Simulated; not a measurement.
# TeAs: equation of state with PBEsol

Crystal: TeAs.

```
Te As
1.0
     0.00000    2.96767    2.96767
     2.96767    0.00000    2.96767
     2.96767    2.96767    0.00000
Te As
1 1
Direct
  0.50000 0.50000 0.50000
  0.00000 0.00000 0.00000
```

The cell comes from a database or a generator and needn't be the stable form of this composition.

* Program: an electronic-structure code
* Task: equation of state
* Functional: PBEsol
* Potentials or basis: built-in PAW
* Cutoff: 420 eV
* Density cutoff: 1680 eV
* k mesh: 8 × 8 × 8
* Occupations: fermi-dirac, width 0.05 eV
* Spin: no spin polarisation

- Equilibrium volume: 25.05 Å³/atom
- Bulk modulus: 72 GPa
- Pressure derivative of the bulk modulus: 4.4

Energy against volume, from the lowest point:
| volume (Å³/atom) | energy (meV/atom) |
| --- | --- |
| 24.568 | 2.12 |
| 25.091 | 0.00 |
| 25.614 | 2.73 |
| 26.136 | 9.81 |
| 26.659 | 20.75 |
| 27.182 | 35.15 |
| 27.705 | 52.65 |


The run has no spin-orbit coupling, so splittings on Te are missing.

Time and hardware: a run of the PBEsol equation of state behind this (2 atoms in its input) took 10 s of wall time on one thread of Intel Xeon at 2.3 GHz. The host was shared, and the program was a development build.
